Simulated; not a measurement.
# Zn2SbO3: a trial structure relaxed

Where does this trial cell of Zn2SbO3 go when cell and atoms are let free?

Method: DFT PBE, scalar-relativistic, plane waves, PAW.

## (1) Starting point

It takes space group P-3m1 (No. 164, trigonal). The conventional cell has a = 4.590 Å, b = 4.590 Å, c = 5.599 Å, α = 90.00°, β = 90.00°, γ = 120.00°. Zn (site symmetry 3m) is surrounded by 3 O at 1.85 Å. Sb (site symmetry -3m) is surrounded by 6 Zn at 3.05 Å. O (site symmetry 2/m) is surrounded by 2 Zn at 1.85 Å.

Structure file:

```
CELL_PARAMETERS angstrom
4.59050 0.00000 0.00000
-2.29525 3.97549 0.00000
0.00000 0.00000 5.59888
ATOMIC_POSITIONS crystal
Zn 0.66667 0.33333 0.77005
Zn 0.33333 0.66667 0.22995
Sb 0.00000 0.00000 0.50000
O 0.50000 0.00000 0.00000
O 0.50000 0.50000 0.00000
O 0.00000 0.50000 0.00000
```

The cell is invented: species swapped into a database cell of CsCu3S2 (P-3m1, No. 164), with Sb on the Cs sites, O on the Cu sites and Zn on the S sites. Its size is a rough estimate.

## (2) A first look at the guess

Input file input.yaml:

```yaml
crystal:
  lattice:
    - [4.59049612, 0.0, 0.0]
    - [-2.29524806, 3.97548626, 0.0]
    - [0.0, 0.0, 5.59887748]
  atoms:
    - { symbol: Zn, position: [0.66666667, 0.33333333, 0.77004528] }
    - { symbol: Zn, position: [0.33333333, 0.66666667, 0.22995472] }
    - { symbol: Sb, position: [0.0, 0.0, 0.5] }
    - { symbol: O, position: [0.5, 0.0, 0.0] }
    - { symbol: O, position: [0.5, 0.5, 0.0] }
    - { symbol: O, position: [0.0, 0.5, 0.0] }
basis:
  ecutwfc: 420
kpoints:
  mp_grid: { grid: [6, 6, 4] }
hamiltonian:
  xc: pbe
scf:
  occupations: { method: gaussian, width: 0.1 }
  lower_state_search: "off"
output:
  forces: true
  stress: true
  eigenvalues: true
```

Started as:

```
$ dft run input.yaml --threads 1 --pin off --max-ram 2560MiB --backend cpu --events-out ev --progress --plain --runs-dir out
```

Output, cut to the lines that bear on the results:

```text
Warning: RAYON_NUM_THREADS=1 ignored (pool sized by the plan → 1); use --threads N
[...]
Pseudopotentials: kind: paw
Pseudopotential: Zn, paw, valence charge 12, recommended cutoff 420 eV (normal), Zn.paw
Pseudopotential: Sb, paw, valence charge 15, recommended cutoff 420 eV (normal), Sb.paw
Pseudopotential: O, paw, valence charge 6, recommended cutoff 420 eV (normal), O.paw
Functional definition: PBE
[...]
Crystal: 6 atoms, lattice volume = 102.176 Å³
Basis set: ecut = 420 eV, 2017 PW (Γ), exchange–correlation on 64×64×80 points (8 copies of the dense FFT grid, shifted against one another)
Bands: 35, of which v1, the nominal top of the filled ones, is band 29 counted from 1 (28 counted from 0)
Symmetry: 12 space group operations
[...]
SCF converged after 8 iterations
Free energy (F): -14814.918044 eV
[...]
E sigma→0 (E₀):  -14814.905034 eV
Entropy (-TS):   -0.026019 eV (-4.337 meV/atom)
Fermi energy:    5.946876 eV
[...]
--- Forces (eV/Å), atoms counted from 1 ---
  atom   1  Zn    -0.00000000    -0.00000000    -2.27408708
  atom   2  Zn     0.00000000     0.00000000     2.27408708
  atom   3  Sb    -0.00000000     0.00000000     0.00000000
  atom   4  O     -0.00000000     0.00000000    -0.00000000
  atom   5  O      0.00000000    -0.00000000     0.00000000
  atom   6  O      0.00000000     0.00000000    -0.00000000
[...]
--- Stress (GPa, compression-positive) ---
        5.065217      -0.000000      -0.000000
       -0.000000       5.065217      -0.000000
       -0.000000      -0.000000       6.587681
  P = ⅓ Tr σ = 5.5727 GPa (55.727 kbar)
--- Band table (eV; the first three rows and the last of 24) ---
[...]
```

It took 12 s on 1 thread of Intel Xeon at 2.50GHz (Skylake/Cascade Lake), shared host; peak memory 0.42 GiB.

The probe gives pressure 5.6 GPa, largest force 2.27 eV/Å, gap on this mesh none (metal). A guess like this is first relaxed loosely on the coarse mesh.

(Continued in part 2 of 3.)
